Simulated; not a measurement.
**NiRh: the effect of functional**

NiRh:

```
Rh Ni
1.0
     1.30531    0.75362    4.08411
    -1.30531    0.75362    4.08411
     0.00000   -1.50724    4.08411
Rh Ni
1 1
Direct
  0.50000 0.50000 0.50000
  0.00000 0.00000 0.00000
```

The cell comes from a database or a generator and needn't be the stable form of this composition.

The cell isn't the ideal one: volume scaled by 0.98.

Alike in all runs:

| Item | Value |
| --- | --- |
| Program | unnamed code |
| Task | single point |
| Potentials or basis | all-electron LAPW, scalar-relativistic |
| Cutoff | 305 eV (chosen from the basis error) |
| Basis error allowed | 0.001 eV/atom |
| k mesh | 12 × 12 × 12 |
| Occupations | fermi-dirac, width 0.05 eV |
| Spin | collinear spin, ferromagnetic start |
| Starting moments | [0.6, 1.0] μB |

```csv
functional,pressure (GPa),moment (μB)
LDA,-5.5,0.00
PBEsol,2.7,0.86
r2SCAN,?,?
```

What does the run with functional r2SCAN give?

Pressure 9.4 GPa; moment 1.64 μB.

Caveats: the starting moments weren't kept (some runs).

Wall-clock times with 2 atoms in the input: PBEsol single point, 90 s; LDA single point, 90 s; r2SCAN single point, 2.2 min. They ran on 2 threads of Arm Neoverse V1. Each time covers all that its run computed. The hosts were shared, so the times are rough. The program was a development build.
